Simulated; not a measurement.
# C₆H₁₆Cl₂N₂Zr: a spread of methods and bases

Aim: run C₆H₁₆Cl₂N₂Zr under a spread of inputs, and see what each costs and gives.

Computed with an electronic-structure code, Gaussian basis. Level: the settings change from run to run.

## 1. The relaxed structure

The structure was relaxed beforehand with PBE0-D4 in a triple-zeta def2 set. Zr takes a core potential in def2 sets; no spin-orbit term is included.

SMILES `CC[N](C)[Zr]([Cl])([Cl])[N](C)CC`, 27 atoms, charge 0, spin multiplicity 1.

Atoms are counted from 1 here; the program's logs count them from 0.

Bond lengths: C1–C2 1.514 Å, C1–H12 1.095 Å, C1–H13 1.091 Å, C1–H14 1.092 Å, C2–N3 1.445 Å, C2–H15 1.101 Å, C2–H16 1.101 Å, N3–C4 1.450 Å, N3–Zr5 2.012 Å, C4–H17 1.098 Å, C4–H18 1.098 Å, C4–H19 1.095 Å, Zr5–Cl6 2.387 Å, Zr5–Cl7 2.383 Å, Zr5–N8 1.998 Å, N8–C9 1.439 Å, N8–C10 1.455 Å, C9–H20 1.097 Å and more. Angles: C2–C1–H12 111.3°, C2–C1–H13 110.2°, C2–C1–H14 111.7°, H12–C1–H13 107.5°, H12–C1–H14 108.1°, H13–C1–H14 107.9°, C1–C2–N3 113.2°, C1–C2–H15 109.5°, C1–C2–H16 109.6°, N3–C2–H15 108.7°, N3–C2–H16 109.7°, H15–C2–H16 105.9°, C2–N3–C4 112.3°, C2–N3–Zr5 131.8°, C4–N3–Zr5 115.8°, N3–C4–H17 111.1°, N3–C4–H18 111.5°, N3–C4–H19 111.3° and more.

Coordinates:

```csv
atom,x (Å),y (Å),z (Å)
C1,-1.5084,-2.6327,-0.2218
C2,-2.3448,-1.5046,0.3444
N3,-1.8856,-0.1962,-0.0635
C4,-2.6421,0.8724,0.5600
Zr5,-0.3608,0.3813,-1.2416
Cl6,-0.5511,2.6508,-1.9573
Cl7,0.1021,-1.0552,-3.0860
N8,1.2175,0.2931,-0.0204
C9,1.4088,-0.1369,1.3397
C10,2.4260,0.7302,-0.7020
C11,3.0219,2.0177,-0.1585
H12,-0.4566,-2.5315,0.0649
H13,-1.8616,-3.5923,0.1598
H14,-1.5605,-2.6656,-1.3117
H15,-2.3337,-1.5552,1.4444
H16,-3.3958,-1.6378,0.0466
H17,-2.5853,0.8108,1.6550
H18,-3.7013,0.8352,0.2735
H19,-2.2610,1.8552,0.2637
H20,1.7407,0.6800,1.9920
H21,0.4719,-0.5225,1.7442
H22,2.1621,-0.9352,1.3998
H23,3.1716,-0.0781,-0.6801
H24,2.1960,0.8776,-1.7701
H25,2.2909,2.8276,-0.2095
H26,3.3420,1.9049,0.8792
H27,3.8969,2.3070,-0.7449
```

## 2. B3LYP5/def2-TZVPP

in.yaml reads:

```yaml
crystal:
  periodic: [false, false, false]
  atoms:
    - {symbol: C, position_ang: [-1.508416, -2.632693, -0.221811]}
    - {symbol: C, position_ang: [-2.344752, -1.504635, 0.344356]}
    - {symbol: N, position_ang: [-1.885626, -0.196163, -0.063486]}
    - {symbol: C, position_ang: [-2.642080, 0.872413, 0.560030]}
    - {symbol: Zr, position_ang: [-0.360760, 0.381306, -1.241569]}
    - {symbol: Cl, position_ang: [-0.551087, 2.650827, -1.957299]}
    - {symbol: Cl, position_ang: [0.102065, -1.055166, -3.085975]}
    - {symbol: N, position_ang: [1.217543, 0.293090, -0.020414]}
    - {symbol: C, position_ang: [1.408793, -0.136917, 1.339712]}
    - {symbol: C, position_ang: [2.425987, 0.730212, -0.701956]}
    - {symbol: C, position_ang: [3.021948, 2.017714, -0.158497]}
    - {symbol: H, position_ang: [-0.456617, -2.531489, 0.064916]}
    - {symbol: H, position_ang: [-1.861624, -3.592281, 0.159806]}
    - {symbol: H, position_ang: [-1.560528, -2.665582, -1.311744]}
    - {symbol: H, position_ang: [-2.333669, -1.555168, 1.444430]}
    - {symbol: H, position_ang: [-3.395824, -1.637773, 0.046618]}
    - {symbol: H, position_ang: [-2.585279, 0.810767, 1.655048]}
    - {symbol: H, position_ang: [-3.701299, 0.835157, 0.273462]}
    - {symbol: H, position_ang: [-2.260956, 1.855192, 0.263685]}
    - {symbol: H, position_ang: [1.740652, 0.679970, 1.991996]}
    - {symbol: H, position_ang: [0.471865, -0.522549, 1.744202]}
    - {symbol: H, position_ang: [2.162140, -0.935169, 1.399807]}
    - {symbol: H, position_ang: [3.171643, -0.078123, -0.680093]}
    - {symbol: H, position_ang: [2.196006, 0.877612, -1.770056]}
    - {symbol: H, position_ang: [2.290945, 2.827558, -0.209509]}
    - {symbol: H, position_ang: [3.342041, 1.904856, 0.879207]}
    - {symbol: H, position_ang: [3.896908, 2.307022, -0.744878]}
basis:
  gaussian: {orbitals: def2-TZVPP}
hamiltonian: {xc: {name: B3LYP5}}
output: {forces: true}
```

Started as:

```
$ dft run in.yaml --threads 11 --pin off --events-out ev --progress --plain --max-ram 110592MiB --backend cuda --devices 0, --max-vram 75GiB
```

The program printed, cut to the lines that bear on the results:

```text
Functional definition: B3LYP5
  name "B3LYP5"
  cite "Stephens, Devlin, Chabalowski & Frisch, J. Phys. Chem. 98, 11623 (1994) doi:10.1021/j100096a001"
  cite "Becke, Phys. Rev. A 38, 3098 (1988) doi:10.1103/PhysRevA.38.3098"
  cite "Lee, Yang & Parr, Phys. Rev. B 37, 785 (1988) doi:10.1103/PhysRevB.37.785"
  cite "Vosko, Wilk & Nusair, Can. J. Phys. 58, 1200 (1980) doi:10.1139/p80-159"
[...]
3306 factors; their error is unknown
[...]
mean field -35790.27254377 eV, -1315.2682564656 hartree, gradient 2.0e-5 eV, S^2 0.000000; 0 other end points of the search recorded, 0 dependent functions left out
[...]
reference -35790.27299142 eV, -1315.2682729165 hartree; 56, 56 occupied and 556, 556 virtual orbitals, 3306 factors
Total energy: -35790.27299142 eV, -1315.2682729165 hartree
Atom 0 at    -1.508416    -2.632693    -0.221811 Å, force     0.109177    -0.247531    -0.080556 eV/Å
Atom 1 at    -2.344752    -1.504635     0.344356 Å, force    -0.229534    -0.139377     0.173009 eV/Å
Atom 2 at    -1.885626    -0.196163    -0.063486 Å, force    -0.049603    -0.008619    -0.005965 eV/Å
Atom 3 at    -2.642080     0.872413     0.560030 Å, force    -0.192115     0.299539     0.150084 eV/Å
Atom 4 at    -0.360760     0.381306    -1.241569 Å, force    -0.068810     0.036569    -0.162302 eV/Å
Atom 5 at    -0.551087     2.650827    -1.957299 Å, force    -0.055014     0.325826    -0.129679 eV/Å
[...]
Atom 11 at    -0.456617    -2.531489     0.064916 Å, force    -0.062888    -0.037526    -0.016030 eV/Å
Atom 12 at    -1.861624    -3.592281     0.159806 Å, force     0.015585     0.018420    -0.015691 eV/Å
Atom 13 at    -1.560528    -2.665582    -1.311744 Å, force     0.003557    -0.020873     0.067147 eV/Å
Atom 14 at    -2.333669    -1.555168     1.444430 Å, force    -0.017014    -0.015779    -0.038179 eV/Å
Atom 15 at    -3.395824    -1.637773     0.046618 Å, force     0.029663    -0.009258     0.022346 eV/Å
Atom 16 at    -2.585279     0.810767     1.655048 Å, force    -0.023190     0.015537    -0.029253 eV/Å
Atom 17 at    -3.701299     0.835157     0.273462 Å, force     0.022326     0.013721     0.025410 eV/Å
Atom 18 at    -2.260956     1.855192     0.263685 Å, force    -0.046212    -0.058916     0.034777 eV/Å
Atom 19 at     1.740652     0.679970     1.991996 Å, force    -0.009418    -0.049333     0.000152 eV/Å
Atom 20 at     0.471865    -0.522549     1.744202 Å, force     0.068779     0.015731     0.006180 eV/Å
Atom 21 at     2.162140    -0.935169     1.399807 Å, force    -0.019478     0.020032     0.024630 eV/Å
Atom 22 at     3.171643    -0.078123    -0.680093 Å, force    -0.009384     0.034537    -0.003252 eV/Å
Atom 23 at     2.196006     0.877612    -1.770056 Å, force     0.043256    -0.010925     0.082657 eV/Å
Atom 24 at     2.290945     2.827558    -0.209509 Å, force     0.055642    -0.020313     0.011940 eV/Å
Atom 25 at     3.342041     1.904856     0.879207 Å, force    -0.002002     0.026297    -0.045323 eV/Å
Atom 26 at     3.896908     2.307022    -0.744878 Å, force    -0.019789     0.005479     0.024773 eV/Å
Dipole moment:    -0.046566    -0.254327     0.807350 e Å
```

Wall time 3 s (1 × H100 with 11 threads of AMD EPYC 7R13, shared host); peak host memory 1.7 GiB.

Largest force 0.386 eV/Å, dipole 4.07 D.

## 3. RPA/STO-3G

Options: charge -1, multiplicity 2, atoms shaken by 0.08 Å, high accuracy.

in.yaml reads:

```yaml
crystal:
  periodic: [false, false, false]
  atoms:
    - {symbol: C, position_ang: [-1.587126, -2.657519, -0.086203]}
    - {symbol: C, position_ang: [-2.260737, -1.556569, 0.404096]}
    - {symbol: N, position_ang: [-1.957768, -0.119464, 0.086441]}
    - {symbol: C, position_ang: [-2.727774, 0.794275, 0.570250]}
    - {symbol: Zr, position_ang: [-0.311355, 0.530252, -1.236823]}
    - {symbol: Cl, position_ang: [-0.653887, 2.533933, -1.942133]}
    - {symbol: Cl, position_ang: [-0.006720, -1.071381, -3.060485]}
    - {symbol: N, position_ang: [1.208982, 0.309563, 0.011912]}
    - {symbol: C, position_ang: [1.340678, -0.138944, 1.371373]}
    - {symbol: C, position_ang: [2.591947, 0.858410, -0.689877]}
    - {symbol: C, position_ang: [3.084897, 2.043431, -0.273606]}
    - {symbol: H, position_ang: [-0.463941, -2.380258, 0.116706]}
    - {symbol: H, position_ang: [-1.925962, -3.586739, 0.158964]}
    - {symbol: H, position_ang: [-1.495046, -2.634116, -1.259881]}
    - {symbol: H, position_ang: [-2.342046, -1.542729, 1.434299]}
    - {symbol: H, position_ang: [-3.350249, -1.554833, 0.058779]}
    - {symbol: H, position_ang: [-2.622111, 0.693021, 1.601246]}
    - {symbol: H, position_ang: [-3.799565, 0.982169, 0.353064]}
    - {symbol: H, position_ang: [-2.331196, 1.841342, 0.358745]}
    - {symbol: H, position_ang: [1.703482, 0.661305, 1.881759]}
    - {symbol: H, position_ang: [0.258906, -0.413955, 1.753291]}
    - {symbol: H, position_ang: [2.282663, -1.065902, 1.406857]}
    - {symbol: H, position_ang: [3.273718, 0.022994, -0.753648]}
    - {symbol: H, position_ang: [2.329100, 0.911204, -1.670638]}
    - {symbol: H, position_ang: [2.320727, 2.892971, -0.326858]}
    - {symbol: H, position_ang: [3.377632, 1.964532, 0.881892]}
    - {symbol: H, position_ang: [3.931411, 2.288025, -0.828514]}
basis:
  gaussian: {orbitals: STO-3G}
total_charge: -1
magnetization: {spin_polarized: true, initial_magnetization: 1}
hamiltonian: {xc: {name: PBE0}}
correlation: {method: rpa}
accuracy: high
```

Started as:

```
$ dft run in.yaml --threads 11 --pin off --events-out ev --progress --plain --max-ram 110592MiB --backend cpu
```

The program printed, cut to the lines that bear on the results:

```text
Functional definition: PBE0
  name "PBE0"
  cite "Adamo & Barone, J. Chem. Phys. 110, 6158 (1999) doi:10.1063/1.478522"
  cite "Perdew, Burke & Ernzerhof, Phys. Rev. Lett. 77, 3865 (1996) doi:10.1103/PhysRevLett.77.3865"
  parent pbe
[...]
2389 factors; integrals over basis functions are off by at most 4.3e-8 eV
[...]
mean field -129467.14661398 eV, -4757.8298820799 hartree, gradient 5.9e-8 eV, S^2 0.754825; 4 other end points of the search recorded, 0 dependent functions left out
32 core orbitals not correlated: weight in the atoms' cores, before any rotation towards them, 0.999 or more for the frozen orbitals, at most 0.000 for the correlated occupied ones
reference -129350.30475581 eV, -4753.5360229905 hartree; 39, 38 occupied and 30, 31 virtual orbitals, 2389 factors
Total energy: -129374.84357428 eV, -4754.4378079360 hartree
```

Run time: 15 s. Hardware: 11 threads of AMD EPYC 7R13, shared host; peak memory 1.7 GiB.

⟨S²⟩ 0.755.

## 4. r2SCANh/ANO-RCC-VTZP

This run has coordinates scaled by 1.25.

in.yaml reads:

```yaml
crystal:
  periodic: [false, false, false]
  atoms:
    - {symbol: C, position_ang: [-1.885520, -3.290866, -0.277264]}
    - {symbol: C, position_ang: [-2.930940, -1.880794, 0.430444]}
    - {symbol: N, position_ang: [-2.357033, -0.245204, -0.079357]}
    - {symbol: C, position_ang: [-3.302600, 1.090517, 0.700038]}
    - {symbol: Zr, position_ang: [-0.450950, 0.476633, -1.551961]}
    - {symbol: Cl, position_ang: [-0.688859, 3.313534, -2.446624]}
    - {symbol: Cl, position_ang: [0.127581, -1.318957, -3.857468]}
    - {symbol: N, position_ang: [1.521928, 0.366362, -0.025518]}
    - {symbol: C, position_ang: [1.760992, -0.171147, 1.674640]}
    - {symbol: C, position_ang: [3.032484, 0.912765, -0.877445]}
    - {symbol: C, position_ang: [3.777435, 2.522143, -0.198121]}
    - {symbol: H, position_ang: [-0.570771, -3.164362, 0.081145]}
    - {symbol: H, position_ang: [-2.327031, -4.490351, 0.199757]}
    - {symbol: H, position_ang: [-1.950659, -3.331977, -1.639680]}
    - {symbol: H, position_ang: [-2.917086, -1.943960, 1.805537]}
    - {symbol: H, position_ang: [-4.244779, -2.047217, 0.058272]}
    - {symbol: H, position_ang: [-3.231599, 1.013459, 2.068810]}
    - {symbol: H, position_ang: [-4.626624, 1.043947, 0.341828]}
    - {symbol: H, position_ang: [-2.826195, 2.318990, 0.329606]}
    - {symbol: H, position_ang: [2.175814, 0.849963, 2.489995]}
    - {symbol: H, position_ang: [0.589832, -0.653186, 2.180253]}
    - {symbol: H, position_ang: [2.702675, -1.168961, 1.749759]}
    - {symbol: H, position_ang: [3.964554, -0.097654, -0.850116]}
    - {symbol: H, position_ang: [2.745008, 1.097015, -2.212570]}
    - {symbol: H, position_ang: [2.863682, 3.534448, -0.261886]}
    - {symbol: H, position_ang: [4.177552, 2.381070, 1.099009]}
    - {symbol: H, position_ang: [4.871135, 2.883777, -0.931097]}
basis:
  gaussian: {orbitals: ANO-RCC-VTZP}
hamiltonian: {xc: {name: r2SCANh}}
output: {forces: true}
```

Started as:

```
$ dft run in.yaml --threads 11 --pin off --events-out ev --progress --plain --max-ram 110592MiB --backend cuda --devices 0, --max-vram 75GiB
```

The program printed, cut to the lines that bear on the results:

```text
Functional definition: r2SCANh
  name "r2SCANh"
  cite "Bursch, Neugebauer, Ehlert & Grimme, J. Chem. Phys. 156, 134105 (2022) doi:10.1063/5.0086040"
  cite "Furness, Kaplan, Ning, Perdew & Sun, J. Phys. Chem. Lett. 11, 8208 (2020) doi:10.1021/acs.jpclett.0c02405"
  cite "Furness, Kaplan, Ning, Perdew & Sun, J. Phys. Chem. Lett. 11, 9248 (2020) doi:10.1021/acs.jpclett.0c03077"
  parent r2scan
[...]
3967 factors; their error is unknown
[...]
mean field -132482.93285042 eV, -4868.6579820958 hartree, gradient 2.3e-5 eV, S^2 0.000000; 0 other end points of the search recorded, 0 dependent functions left out
[...]
reference -132482.93288704 eV, -4868.6579834413 hartree; 70, 70 occupied and 530, 530 virtual orbitals, 3967 factors
Total energy: -132482.93288704 eV, -4868.6579834413 hartree
Relativity: scalar
[...]
Atom 17 at    -4.626624     1.043947     0.341828 Å, force     4.474009    -0.040194     1.072115 eV/Å
Atom 18 at    -2.826195     2.318990     0.329606 Å, force    -1.349485    -4.255739     1.030516 eV/Å
Atom 19 at     2.175814     0.849963     2.489995 Å, force    -1.390568    -3.249945    -2.967631 eV/Å
Atom 20 at     0.589832    -0.653186     2.180253 Å, force     3.825325     1.706234    -2.037990 eV/Å
Atom 21 at     2.702675    -1.168961     1.749759 Å, force    -3.111847     3.351266    -0.502952 eV/Å
Atom 22 at     3.964554    -0.097654    -0.850116 Å, force    -3.131666     3.318622     0.116778 eV/Å
Atom 23 at     2.745008     1.097015    -2.212570 Å, force     0.626851    -0.542139     4.411003 eV/Å
Atom 24 at     2.863682     3.534448    -0.261886 Å, force     3.000561    -3.544751     0.161710 eV/Å
Atom 25 at     4.177552     2.381070     1.099009 Å, force    -1.413380     0.317691    -4.387965 eV/Å
Atom 26 at     4.871135     2.883777    -0.931097 Å, force    -3.699136    -1.383972     2.334258 eV/Å
Dipole moment:    -0.060093    -0.434563     1.351218 e Å
```

It took 11 s on 1 × H100 with 11 threads of AMD EPYC 7R13, shared host; peak host memory 2.5 GiB.

Largest force 4.658 eV/Å, dipole 6.82 D.

## 5. PBE0/x2c-TZVPPall

This run has atoms shaken by 0.15 Å, D3(BJ) dispersion, the search for lower states set to off.

in.yaml reads:

```yaml
crystal:
  periodic: [false, false, false]
  atoms:
    - {symbol: C, position_ang: [-1.538327, -2.935053, -0.087407]}
    - {symbol: C, position_ang: [-2.579793, -1.358673, 0.238452]}
    - {symbol: N, position_ang: [-1.800545, -0.165617, -0.116128]}
    - {symbol: C, position_ang: [-2.881201, 1.092804, 0.530547]}
    - {symbol: Zr, position_ang: [-0.334641, 0.318750, -1.171143]}
    - {symbol: Cl, position_ang: [-0.648252, 2.581317, -1.534186]}
    - {symbol: Cl, position_ang: [-0.000746, -1.148590, -3.105966]}
    - {symbol: N, position_ang: [1.262229, 0.387121, 0.094889]}
    - {symbol: C, position_ang: [1.635013, 0.012866, 1.230077]}
    - {symbol: C, position_ang: [2.279021, 0.648498, -0.732703]}
    - {symbol: C, position_ang: [2.775812, 2.018472, -0.361986]}
    - {symbol: H, position_ang: [-0.423490, -2.458751, -0.015942]}
    - {symbol: H, position_ang: [-1.693942, -3.939392, 0.230616]}
    - {symbol: H, position_ang: [-1.706519, -2.819984, -1.214332]}
    - {symbol: H, position_ang: [-2.244083, -1.639610, 1.578425]}
    - {symbol: H, position_ang: [-3.442519, -1.481338, -0.246564]}
    - {symbol: H, position_ang: [-2.899782, 0.490016, 1.803118]}
    - {symbol: H, position_ang: [-3.804970, 0.818496, 0.258703]}
    - {symbol: H, position_ang: [-2.228728, 1.827914, 0.324881]}
    - {symbol: H, position_ang: [1.776101, 0.743166, 1.658974]}
    - {symbol: H, position_ang: [0.729689, -0.599999, 1.741388]}
    - {symbol: H, position_ang: [2.298795, -0.903464, 1.394804]}
    - {symbol: H, position_ang: [3.307365, -0.137648, -0.736556]}
    - {symbol: H, position_ang: [2.079036, 0.932854, -1.736519]}
    - {symbol: H, position_ang: [2.064080, 2.851821, -0.520459]}
    - {symbol: H, position_ang: [3.198179, 1.914271, 1.080548]}
    - {symbol: H, position_ang: [3.733534, 2.270710, -0.550328]}
basis:
  gaussian: {orbitals: x2c-TZVPPall}
hamiltonian: {xc: {name: PBE0}, dispersion: d3bj}
scf: {lower_state_search: off}
output: {forces: true}
```

Same command.

The program printed, cut to the lines that bear on the results:

```text
Functional definition: PBE0
  name "PBE0"
  cite "Adamo & Barone, J. Chem. Phys. 110, 6158 (1999) doi:10.1063/1.478522"
  cite "Perdew, Burke & Ernzerhof, Phys. Rev. Lett. 77, 3865 (1996) doi:10.1103/PhysRevLett.77.3865"
  parent pbe
[...]
3565 factors; their error is unknown
[...]
mean field -132478.15842915 eV, -4868.4825253503 hartree, gradient 6.9e-6 eV, S^2 0.000000; 0 other end points of the search recorded, 0 dependent functions left out
[...]
reference -132478.15848908 eV, -4868.4825275528 hartree; 70, 70 occupied and 565, 565 virtual orbitals, 3565 factors
Total energy: -132479.01475208 eV, -4868.5139946374 hartree
Relativity: scalar
Atom 0 at    -1.538327    -2.935053    -0.087407 Å, force     1.189920     6.056455    -3.905281 eV/Å
Atom 1 at    -2.579793    -1.358673     0.238452 Å, force     8.968119    -2.972362     5.794790 eV/Å
[...]
Atom 19 at     1.776101     0.743166     1.658974 Å, force     3.728670    12.287587     9.765026 eV/Å
Atom 20 at     0.729689    -0.599999     1.741388 Å, force     1.257290     1.781765    -0.388383 eV/Å
Atom 21 at     2.298795    -0.903464     1.394804 Å, force     0.516884     1.536322    -0.811446 eV/Å
Atom 22 at     3.307365    -0.137648    -0.736556 Å, force    -3.119137     1.744358    -0.035532 eV/Å
Atom 23 at     2.079036     0.932854    -1.736519 Å, force    -1.025706    -0.927212    -1.850972 eV/Å
Atom 24 at     2.064080     2.851821    -0.520459 Å, force     0.338860    -0.655520     0.377966 eV/Å
Atom 25 at     3.198179     1.914271     1.080548 Å, force    -1.730712     0.634902    -3.691470 eV/Å
Atom 26 at     3.733534     2.270710    -0.550328 Å, force     3.106037     0.861347    -1.761618 eV/Å
Dipole moment:    -0.404669    -0.115980     0.572340 e Å
Checks for a lower state left out: stability, starts, cluster_reference, orbital_swaps, neighbouring_geometries, increment
```

Wall time 4 s (1 × H100 with 11 threads of AMD EPYC 7R13, shared host); peak host memory 1.7 GiB.

Largest force 18.321 eV/Å, dipole 3.41 D.

(Part 1 of 2 ends here.)
